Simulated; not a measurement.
# AlH₄NSe: single points with varied inputs

Aim: run AlH₄NSe under a spread of inputs, and see what each costs and gives.

The runs use an electronic-structure code, Gaussian basis; the settings change from run to run.

## Step 1: The molecule

The geometry comes from an earlier relaxation with PBE0-D4 in a triple-zeta def2 set; it is a stationary point, not always the lowest conformer.

7 atoms, charge 0, spin multiplicity 1.

Atoms are counted from 1 here; the program's logs count them from 0.

Bond lengths: N1–Al2 1.762 Å, N1–H4 1.007 Å, N1–H5 1.007 Å, Al2–Se3 2.323 Å, Al2–H6 1.577 Å, Se3–H7 1.469 Å. Angles: Al2–N1–H4 125.8°, Al2–N1–H5 123.9°, H4–N1–H5 110.3°, N1–Al2–Se3 117.5°, N1–Al2–H6 120.7°, Se3–Al2–H6 121.8°, Al2–Se3–H7 90.6°.

## Step 2: RPBE/aug-cc-pVDZ

Options: finite nuclei, the search for lower states set to full.

Input file in.yaml:

```yaml
crystal:
  periodic: [false, false, false]
  atoms:
    - {symbol: N, position_ang: [-1.114392, 0.478749, -0.839843]}
    - {symbol: Al, position_ang: [0.084902, 0.113142, 0.398621]}
    - {symbol: Se, position_ang: [1.750672, -1.413863, -0.138488]}
    - {symbol: H, position_ang: [-1.143565, 0.084892, -1.765915]}
    - {symbol: H, position_ang: [-1.877393, 1.123231, -0.710248]}
    - {symbol: H, position_ang: [0.016545, 0.804488, 1.814519]}
    - {symbol: H, position_ang: [2.344433, -1.258738, 1.195754]}
basis:
  gaussian: {orbitals: aug-cc-pVDZ, nuclear_model: gaussian}
hamiltonian: {xc: {name: RPBE}}
scf: {lower_state_search: full}
output: {forces: true}
```

Launch:

```
> dft run in.yaml --threads 2 --pin off --events-out ev --progress --plain --max-ram 4352MiB
```

Output, cut to the lines that bear on the results:

```text
Functional definition: RPBE
  name "RPBE"
  cite "Hammer, Hansen & Nørskov, Phys. Rev. B 59, 7413 (1999) doi:10.1103/PhysRevB.59.7413"
  cite "Perdew, Burke & Ernzerhof, Phys. Rev. Lett. 77, 3865 (1996) doi:10.1103/PhysRevLett.77.3865"
[...]
1261 factors; their error is unknown
[...]
mean field -73498.60413950 eV, -2701.0238829835 hartree, gradient 4.4e-5 eV, S^2 0.000000; 0 other end points of the search recorded, 0 dependent functions left out
[...]
reference -73498.60420459 eV, -2701.0238853754 hartree; 29, 29 occupied and 93, 93 virtual orbitals, 1261 factors
Total energy: -73498.60420459 eV, -2701.0238853754 hartree
Atom 0 at    -1.114392     0.478749    -0.839843 Å, force    -0.361399     0.103273    -0.387749 eV/Å
Atom 1 at     0.084902     0.113142     0.398621 Å, force     0.487415    -0.023027     0.781063 eV/Å
Atom 2 at     1.750672    -1.413863    -0.138488 Å, force     0.222311    -0.408848    -0.521903 eV/Å
Atom 3 at    -1.143565     0.084892    -1.765915 Å, force    -0.048819    -0.205209    -0.539603 eV/Å
Atom 4 at    -1.877393     1.123231    -0.710248 Å, force    -0.444993     0.363143     0.046686 eV/Å
Atom 5 at     0.016545     0.804488     1.814519 Å, force    -0.026694     0.126550     0.233905 eV/Å
Atom 6 at     2.344433    -1.258738     1.195754 Å, force     0.172179     0.044118     0.387602 eV/Å
Dipole moment:    -0.229540     0.145896    -0.070104 e Å
```

Wall time 2.5 s (2 threads of Arm Neoverse V2, shared host).

Largest force 0.921 eV/Å, dipole 1.35 D.

## Step 3: B3LYP/aug-cc-pVDZ

Options: charge +1, multiplicity 2, a point charge of 1.00 e beside it, D4 dispersion, high accuracy, the search for lower states set to light.

Changes to in.yaml since step 2:

```diff
@@ -11,5 +11,7 @@
 basis:
-  gaussian: {orbitals: aug-cc-pVDZ, nuclear_model: gaussian}
-hamiltonian: {xc: {name: RPBE}}
-scf: {lower_state_search: full}
-output: {forces: true}
+  gaussian: {orbitals: aug-cc-pVDZ, point_charges: [{charge: 1.00, position_ang: [5.349, 0.056, -0.716]}]}
+total_charge: 1
+magnetization: {spin_polarized: true, initial_magnetization: 1}
+hamiltonian: {xc: {name: B3LYP}, dispersion: d4}
+accuracy: high
+scf: {lower_state_search: light}
```

Same command.

Output, cut to the lines that bear on the results:

```text
Functional definition: B3LYP
  name "B3LYP"
  cite "Stephens, Devlin, Chabalowski & Frisch, J. Phys. Chem. 98, 11623 (1994) doi:10.1021/j100096a001"
  cite "Becke, Phys. Rev. A 38, 3098 (1988) doi:10.1103/PhysRevA.38.3098"
  cite "Lee, Yang & Parr, Phys. Rev. B 37, 785 (1988) doi:10.1103/PhysRevB.37.785"
  cite "Vosko, Wilk & Nusair, Can. J. Phys. 58, 1200 (1980) doi:10.1139/p80-159"
[...]
2423 factors; integrals over basis functions are off by at most 4.6e-9 eV
[...]
mean field -73493.17071936 eV, -2700.8242084762 hartree, gradient 3.7e-8 eV, S^2 0.764226; 2 other end points of the search recorded, 0 dependent functions left out
reference -73493.17077708 eV, -2700.8242105972 hartree; 29, 28 occupied and 93, 94 virtual orbitals, 2423 factors
Total energy: -73493.34909372 eV, -2700.8307636131 hartree
```

It took 15 s on 2 threads of Arm Neoverse V2, shared host; peak memory 0.73 GiB.

⟨S²⟩ 0.764.

## Step 4: PBE-QIDH/ANO-RCC-VTZP

Set apart from the defaults: coordinates scaled by 1.05.

Input file in.yaml:

```yaml
crystal:
  periodic: [false, false, false]
  atoms:
    - {symbol: N, position_ang: [-1.170112, 0.502686, -0.881836]}
    - {symbol: Al, position_ang: [0.089147, 0.118799, 0.418552]}
    - {symbol: Se, position_ang: [1.838206, -1.484556, -0.145412]}
    - {symbol: H, position_ang: [-1.200744, 0.089137, -1.854211]}
    - {symbol: H, position_ang: [-1.971263, 1.179392, -0.745761]}
    - {symbol: H, position_ang: [0.017372, 0.844712, 1.905245]}
    - {symbol: H, position_ang: [2.461655, -1.321675, 1.255542]}
basis:
  gaussian: {orbitals: ANO-RCC-VTZP}
hamiltonian: {xc: {name: PBE-QIDH}}
```

Same command.

Output, cut to the lines that bear on the results:

```text
Functional definition: PBE-QIDH
  name "PBE-QIDH"
  cite "Brémond, Sancho-García, Pérez-Jiménez & Adamo, J. Chem. Phys. 141, 031101 (2014) doi:10.1063/1.4890314"
  cite "Perdew, Burke & Ernzerhof, Phys. Rev. Lett. 77, 3865 (1996) doi:10.1103/PhysRevLett.77.3865"
[...]
1047 factors; integrals over basis functions are off by at most 1.1e-3 eV
[...]
mean field -74257.51601400 eV, -2728.9133799624 hartree, gradient 1.7e-6 eV, S^2 0.000000; 0 other end points of the search recorded, 0 dependent functions left out
15 core orbitals not correlated: weight in the atoms' cores, before any rotation towards them, 1.000 or more for the frozen orbitals, at most 0.000 for the correlated occupied ones
reference -74257.51603149 eV, -2728.9133806051 hartree; 14, 14 occupied and 134, 134 virtual orbitals, 1047 factors
second order -15.97587611 eV of doubles, -0.00000000 eV of singles
Total energy: -74262.84132352 eV, -2729.1090814777 hartree
Relativity: scalar
```

Run time: 9.5 s. Hardware: 2 threads of Arm Neoverse V2, shared host; peak memory 0.38 GiB.

## Step 5: CAM-B3LYP/x2c-TZVPPall

This run has multiplicity 3, restricted open-shell orbitals, D3(BJ) with three-body dispersion.

Input file in.yaml:

```yaml
crystal:
  periodic: [false, false, false]
  atoms:
    - {symbol: N, position_ang: [-1.114392, 0.478749, -0.839843]}
    - {symbol: Al, position_ang: [0.084902, 0.113142, 0.398621]}
    - {symbol: Se, position_ang: [1.750672, -1.413863, -0.138488]}
    - {symbol: H, position_ang: [-1.143565, 0.084892, -1.765915]}
    - {symbol: H, position_ang: [-1.877393, 1.123231, -0.710248]}
    - {symbol: H, position_ang: [0.016545, 0.804488, 1.814519]}
    - {symbol: H, position_ang: [2.344433, -1.258738, 1.195754]}
basis:
  gaussian: {orbitals: x2c-TZVPPall}
magnetization: {spin_polarized: false, initial_magnetization: 2}
hamiltonian: {xc: {name: CAM-B3LYP}, dispersion: d3bjatm}
output: {forces: true}
```

Same command.

Output, cut to the lines that bear on the results:

```text
Functional definition: CAM-B3LYP
  name "CAM-B3LYP"
  cite "Yanai, Tew & Handy, Chem. Phys. Lett. 393, 51 (2004) doi:10.1016/j.cplett.2004.06.011"
  cite "Iikura, Tsuneda, Yanai & Hirao, J. Chem. Phys. 115, 3540 (2001) doi:10.1063/1.1383587"
  cite "Becke, Phys. Rev. A 38, 3098 (1988) doi:10.1103/PhysRevA.38.3098"
  cite "Lee, Yang & Parr, Phys. Rev. B 37, 785 (1988) doi:10.1103/PhysRevB.37.785"
  cite "Vosko, Wilk & Nusair, Can. J. Phys. 58, 1200 (1980) doi:10.1139/p80-159"
[...]
  # Exact exchange under (alpha + beta erf(omega r))/r, Becke's under what is left of 1/r.
[...]
1088 factors; their error is unknown
256 factors; integrals over basis functions are off by at most 1.9e-5 eV
[...]
mean field -74286.67048659 eV, -2729.9847870685 hartree, gradient 4.4e-6 eV, S^2 2.000000; 8 other end points of the search recorded, 0 dependent functions left out
[...]
reference -74286.67061093 eV, -2729.9847916377 hartree; 30, 28 occupied and 147, 149 virtual orbitals, 1088 factors
Total energy: -74286.78609886 eV, -2729.9890357411 hartree
Relativity: scalar
Atom 0 at    -1.114392     0.478749    -0.839843 Å, force     0.117797     0.047292    -0.089245 eV/Å
Atom 1 at     0.084902     0.113142     0.398621 Å, force    -0.947271     0.438029     0.244823 eV/Å
Atom 2 at     1.750672    -1.413863    -0.138488 Å, force    -1.408416    -0.761507    -4.028299 eV/Å
Atom 3 at    -1.143565     0.084892    -1.765915 Å, force     0.011507    -0.071544     0.087842 eV/Å
Atom 4 at    -1.877393     1.123231    -0.710248 Å, force     0.030134     0.113292    -0.010958 eV/Å
Atom 5 at     0.016545     0.804488     1.814519 Å, force     0.109994    -0.157957    -0.207832 eV/Å
Atom 6 at     2.344433    -1.258738     1.195754 Å, force     2.086254     0.392396     4.003669 eV/Å
Dipole moment:    -0.174839     0.102338    -0.301242 e Å
```

It took 45 s on 2 threads of Arm Neoverse V2, shared host; peak memory 0.85 GiB.

Largest force 4.532 eV/Å, dipole 1.74 D.

## Step 6: r2SCAN/6-31G

Set apart from the defaults: charge +1, multiplicity 2, restricted open-shell orbitals.

Changes to in.yaml since step 5:

```diff
@@ -11,5 +11,6 @@
 basis:
-  gaussian: {orbitals: x2c-TZVPPall}
-magnetization: {spin_polarized: false, initial_magnetization: 2}
-hamiltonian: {xc: {name: CAM-B3LYP}, dispersion: d3bjatm}
+  gaussian: {orbitals: 6-31G}
+total_charge: 1
+magnetization: {spin_polarized: false, initial_magnetization: 1}
+hamiltonian: {xc: {name: r2SCAN}}
 output: {forces: true}
```

Launched as before.

Output, cut to the lines that bear on the results:

```text
Functional definition: r2SCAN
  name "r2SCAN"
  cite "Furness, Kaplan, Ning, Perdew & Sun, J. Phys. Chem. Lett. 11, 8208 (2020) doi:10.1021/acs.jpclett.0c02405"
  cite "Furness, Kaplan, Ning, Perdew & Sun, J. Phys. Chem. Lett. 11, 9248 (2020) doi:10.1021/acs.jpclett.0c03077"
  parent r2scan
[...]
648 factors; integrals over basis functions are off by at most 3.0e-4 eV
[...]
mean field -73481.01487714 eV, -2700.3774895142 hartree, gradient 2.9e-5 eV, S^2 0.750000; 2 other end points of the search recorded, 0 dependent functions left out
[...]
reference -73481.01489151 eV, -2700.3774900420 hartree; 29, 28 occupied and 30, 31 virtual orbitals, 648 factors
Total energy: -73481.01489151 eV, -2700.3774900420 hartree
Atom 0 at    -1.114392     0.478749    -0.839843 Å, force    -0.402502    -0.119705    -0.942007 eV/Å
Atom 1 at     0.084902     0.113142     0.398621 Å, force    -0.083231     0.853487     1.748138 eV/Å
Atom 2 at     1.750672    -1.413863    -0.138488 Å, force     0.639956    -0.836511    -0.758045 eV/Å
Atom 3 at    -1.143565     0.084892    -1.765915 Å, force    -0.105193    -0.189122    -0.603236 eV/Å
Atom 4 at    -1.877393     1.123231    -0.710248 Å, force    -0.444973     0.407188     0.139718 eV/Å
Atom 5 at     0.016545     0.804488     1.814519 Å, force     0.089224    -0.063238     0.011121 eV/Å
Atom 6 at     2.344433    -1.258738     1.195754 Å, force     0.306720    -0.052099     0.404312 eV/Å
Dipole moment:    -0.627040     0.457705    -0.060714 e Å
```

Run time: 6.5 s. Hardware: 2 threads of Arm Neoverse V2, shared host.

Largest force 1.947 eV/Å.

## Step 7: CAM-B3LYP/ANO-RCC-VTZP

Set apart from the defaults: density fitting with cc-pVTZ-jkfit, D4 dispersion, high accuracy.

Changes to in.yaml since step 6:

```diff
@@ -11,6 +11,5 @@
 basis:
-  gaussian: {orbitals: 6-31G}
-total_charge: 1
-magnetization: {spin_polarized: false, initial_magnetization: 1}
-hamiltonian: {xc: {name: r2SCAN}}
+  gaussian: {orbitals: ANO-RCC-VTZP, fitting: {mean_field: cc-pVTZ-jkfit}}
+hamiltonian: {xc: {name: CAM-B3LYP}, dispersion: d4}
+accuracy: high
 output: {forces: true}
```

Same command.

Output, cut to the lines that bear on the results:

```text
Functional definition: CAM-B3LYP
  name "CAM-B3LYP"
  cite "Yanai, Tew & Handy, Chem. Phys. Lett. 393, 51 (2004) doi:10.1016/j.cplett.2004.06.011"
  cite "Iikura, Tsuneda, Yanai & Hirao, J. Chem. Phys. 115, 3540 (2001) doi:10.1063/1.1383587"
  cite "Becke, Phys. Rev. A 38, 3098 (1988) doi:10.1103/PhysRevA.38.3098"
  cite "Lee, Yang & Parr, Phys. Rev. B 37, 785 (1988) doi:10.1103/PhysRevB.37.785"
  cite "Vosko, Wilk & Nusair, Can. J. Phys. 58, 1200 (1980) doi:10.1139/p80-159"
[...]
  # Exact exchange under (alpha + beta erf(omega r))/r, Becke's under what is left of 1/r.
[...]
527 factors; integrals over basis functions are off by at most 1.2e0 eV
527 factors; integrals over basis functions are off by at most 2.2e-3 eV
[...]
mean field -74292.62674253 eV, -2730.2036754369 hartree, gradient 2.4e-8 eV, S^2 0.000000; 0 other end points of the search recorded, 0 dependent functions left out
[...]
reference -74292.62676383 eV, -2730.2036762198 hartree; 29, 29 occupied and 134, 134 virtual orbitals, 527 factors
Total energy: -74292.73753182 eV, -2730.2077468681 hartree
Relativity: scalar
Atom 0 at    -1.114392     0.478749    -0.839843 Å, force     0.001377    -0.001081     0.001889 eV/Å
Atom 1 at     0.084902     0.113142     0.398621 Å, force     0.060047     0.003002     0.109757 eV/Å
Atom 2 at     1.750672    -1.413863    -0.138488 Å, force    -0.037545     0.098719     0.149305 eV/Å
Atom 3 at    -1.143565     0.084892    -1.765915 Å, force    -0.012178     0.021994     0.028368 eV/Å
Atom 4 at    -1.877393     1.123231    -0.710248 Å, force     0.022110    -0.025437    -0.019584 eV/Å
Atom 5 at     0.016545     0.804488     1.814519 Å, force     0.005180    -0.072413    -0.152932 eV/Å
Atom 6 at     2.344433    -1.258738     1.195754 Å, force    -0.038991    -0.024784    -0.116802 eV/Å
Dipole moment:    -0.248793     0.168061    -0.053845 e Å
```

It took 9.5 s on 2 threads of Arm Neoverse V2, shared host; peak memory 0.42 GiB.

Largest force 0.183 eV/Å, dipole 1.47 D.

## Step 8: wPBEh/aug-cc-pVDZ

This run has charge +1, multiplicity 2, restricted open-shell orbitals, a grid of angular degree 11.

Changes to in.yaml since step 7:

```diff
@@ -11,5 +11,6 @@
 basis:
-  gaussian: {orbitals: ANO-RCC-VTZP, fitting: {mean_field: cc-pVTZ-jkfit}}
-hamiltonian: {xc: {name: CAM-B3LYP}, dispersion: d4}
-accuracy: high
+  gaussian: {orbitals: aug-cc-pVDZ, final_grid: {core_spheres: 5, valence_spheres: 4, degree: 11}}
+total_charge: 1
+magnetization: {spin_polarized: false, initial_magnetization: 1}
+hamiltonian: {xc: {name: wPBEh}}
 output: {forces: true}
```

Launched as before.

Output, cut to the lines that bear on the results:

```text
Functional definition: wPBEh
  name "wPBEh"
  cite "Heyd, Scuseria & Ernzerhof, J. Chem. Phys. 118, 8207 (2003) doi:10.1063/1.1564060"
  cite "Krukau, Vydrov, Izmaylov & Scuseria, J. Chem. Phys. 125, 224106 (2006) doi:10.1063/1.2404663"
  cite "Heyd & Scuseria, J. Chem. Phys. 120, 7274 (2004) doi:10.1063/1.1668634"
  cite "Ernzerhof & Perdew, J. Chem. Phys. 109, 3313 (1998) doi:10.1063/1.476928"
  cite "Perdew, Burke & Ernzerhof, Phys. Rev. Lett. 77, 3865 (1996) doi:10.1103/PhysRevLett.77.3865"
  parent pbe
[...]
1244 factors; integrals over basis functions are off by at most 1.1e-3 eV
175 factors; integrals over basis functions are off by at most 2.4e-6 eV
[...]
mean field -73481.69363943 eV, -2700.4024335681 hartree, gradient 1.4e-5 eV, S^2 0.750000; 7 other end points of the search recorded, 0 dependent functions left out
[...]
reference -73481.69369701 eV, -2700.4024356841 hartree; 29, 28 occupied and 93, 94 virtual orbitals, 1244 factors
Total energy: -73481.69369701 eV, -2700.4024356841 hartree
Atom 0 at    -1.114392     0.478749    -0.839843 Å, force    -0.245665    -0.199906    -0.856100 eV/Å
Atom 1 at     0.084902     0.113142     0.398621 Å, force     0.014131     0.826065     1.853469 eV/Å
Atom 2 at     1.750672    -1.413863    -0.138488 Å, force     0.572038    -0.756506    -0.696711 eV/Å
Atom 3 at    -1.143565     0.084892    -1.765915 Å, force    -0.162361    -0.075660    -0.446128 eV/Å
Atom 4 at    -1.877393     1.123231    -0.710248 Å, force    -0.347346     0.280670     0.024756 eV/Å
Atom 5 at     0.016545     0.804488     1.814519 Å, force     0.092544    -0.127223    -0.123438 eV/Å
Atom 6 at     2.344433    -1.258738     1.195754 Å, force     0.076658     0.052560     0.244152 eV/Å
Dipole moment:    -0.465664     0.318509    -0.092222 e Å
```

Run time: 10 s. Hardware: 2 threads of Arm Neoverse V2, shared host; peak memory 0.48 GiB.

Largest force 2.029 eV/Å.

## Step 9: B97M-V/def2-mTZVPP

Set apart from the defaults: atoms shaken by 0.08 Å, the search for lower states set to off.

Input file in.yaml:

```yaml
crystal:
  periodic: [false, false, false]
  atoms:
    - {symbol: N, position_ang: [-1.088143, 0.463160, -0.991778]}
    - {symbol: Al, position_ang: [0.002090, 0.207114, 0.447174]}
    - {symbol: Se, position_ang: [1.684059, -1.410765, -0.140498]}
    - {symbol: H, position_ang: [-1.173613, 0.119331, -1.687799]}
    - {symbol: H, position_ang: [-1.990193, 1.224099, -0.647027]}
    - {symbol: H, position_ang: [0.097628, 0.845523, 1.707680]}
    - {symbol: H, position_ang: [2.199008, -1.162462, 1.174964]}
basis:
  gaussian: {orbitals: def2-mTZVPP}
hamiltonian: {xc: {name: B97M-V}}
scf: {lower_state_search: off}
```

The command is unchanged.

Output, cut to the lines that bear on the results:

```text
Functional definition: B97M-V
  name "B97M-V"
  cite "Mardirossian & Head-Gordon, J. Chem. Phys. 142, 074111 (2015) doi:10.1063/1.4907719"
  cite "Becke, J. Chem. Phys. 107, 8554 (1997) doi:10.1063/1.475007"
  cite "Vydrov & Van Voorhis, J. Chem. Phys. 133, 244103 (2010) doi:10.1063/1.3521275"
  # Of w^i u^j: cxij and so on, Table III.
[...]
  gx(w, u) = cx00 + cx01*u + cx02*u^2 + (cx10 + cx11*u)*w
  gss(w, u) = css00 + css02*u^2 + css10*w + (css32*w^3 + css42*w^4)*u^2
  gos(w, u) = cos00 + cos01*u + cos03*u^3 + cos10*w + cos32*w^3*u^2
[...]
      + integral(e_c_pw_mod_opposite_spin*gos(b97_w_opposite, b97_u_opposite)) + vv10(b, c)
[...]
987 factors; their error is unknown
[...]
mean field -73487.57148818 eV, -2700.6184405256 hartree, gradient 7.3e-6 eV, S^2 0.000000; 0 other end points of the search recorded, 0 dependent functions left out
reference -73487.57154449 eV, -2700.6184425948 hartree; 29, 29 occupied and 73, 73 virtual orbitals, 987 factors
Total energy: -73487.57154449 eV, -2700.6184425948 hartree
Checks for a lower state left out: stability, starts, cluster_reference, orbital_swaps, neighbouring_geometries, increment
```

Run time: 2.2 s. Hardware: 2 threads of Arm Neoverse V2, shared host.

## Step 10: B2PLYP/6-31G*

Set apart from the defaults: atoms shaken by 0.03 Å, high accuracy.

Input file in.yaml:

```yaml
crystal:
  periodic: [false, false, false]
  atoms:
    - {symbol: N, position_ang: [-1.084102, 0.488144, -0.818143]}
    - {symbol: Al, position_ang: [0.047645, 0.100883, 0.382924]}
    - {symbol: Se, position_ang: [1.711653, -1.400361, -0.166472]}
    - {symbol: H, position_ang: [-1.164456, 0.029786, -1.744606]}
    - {symbol: H, position_ang: [-1.852483, 1.092998, -0.666356]}
    - {symbol: H, position_ang: [-0.021033, 0.764581, 1.779215]}
    - {symbol: H, position_ang: [2.369377, -1.261725, 1.148009]}
basis:
  gaussian: {orbitals: "6-31G*"}
hamiltonian: {xc: {name: B2PLYP}}
accuracy: high
```

Launched as before.

Output, cut to the lines that bear on the results:

```text
Functional definition: B2PLYP
  name "B2PLYP"
  cite "Grimme, J. Chem. Phys. 124, 034108 (2006) doi:10.1063/1.2148954"
  cite "Becke, Phys. Rev. A 38, 3098 (1988) doi:10.1103/PhysRevA.38.3098"
  cite "Lee, Yang & Parr, Phys. Rev. B 37, 785 (1988) doi:10.1103/PhysRevB.37.785"
[...]
1525 factors; integrals over basis functions are off by at most 4.6e-9 eV
[...]
mean field -73475.22466749 eV, -2700.1647032344 hartree, gradient 1.6e-8 eV, S^2 0.000000; 0 other end points of the search recorded, 0 dependent functions left out
15 core orbitals not correlated: weight in the atoms' cores, before any rotation towards them, 1.000 or more for the frozen orbitals, at most 0.000 for the correlated occupied ones
reference -73475.22469182 eV, -2700.1647041283 hartree; 14, 14 occupied and 48, 48 virtual orbitals, 1525 factors
second order -15.76329857 eV of doubles, -0.00000000 eV of singles
Total energy: -73479.48078243 eV, -2700.3211125735 hartree
```

It took 4.6 s on 2 threads of Arm Neoverse V2, shared host.

## Step 11: All runs side by side

```csv
level,charge,multiplicity,geometry,functions,energy (eV),time
RPBE/aug-cc-pVDZ,0,1,relaxed,122,-73498.604,2.5 s
B3LYP/aug-cc-pVDZ,1,2,"relaxed, point charge",122,-73493.349,15 s
PBE-QIDH/ANO-RCC-VTZP,0,1,scaled,163,-74262.841,9.5 s
CAM-B3LYP/x2c-TZVPPall,0,3,relaxed,177,-74286.786,45 s
r2SCAN/6-31G,1,2,relaxed,59,-73481.015,6.5 s
CAM-B3LYP/ANO-RCC-VTZP,0,1,relaxed,163,-74292.738,9.5 s
wPBEh/aug-cc-pVDZ,1,2,relaxed,122,-73481.694,10 s
B97M-V/def2-mTZVPP,0,1,shaken,102,-73487.572,2.2 s
B2PLYP/6-31G*,0,1,shaken,77,-73479.481,4.6 s
```

## Step 12: Results

```
                                         quantity                         value
                                             runs                             9
                                         quickest     B97M-V/def2-mTZVPP, 2.2 s
                                          slowest  CAM-B3LYP/x2c-TZVPPall, 45 s
spread of total energies, same state and geometry                      794.1 eV
                  dipole, same state and geometry                1.35 to 1.47 D
```

What this shows: Run time spans a factor of 20, from B97M-V/def2-mTZVPP to CAM-B3LYP/x2c-TZVPPall. The jobs differ in tasks and options as well as level. Total energies at one charge and spin differ by 794 eV between levels, so only differences within one level mean anything. Some of these runs are scalar-relativistic and others not, which shifts the totals of all-electron atoms past neon by eV; core potentials, where a basis has them, take the core out of the total altogether. At the PBE0-D4/def2-TZVP geometry and in the same state, runs without warnings or point charges leave forces up to 0.92 eV/Å (RPBE/aug-cc-pVDZ).
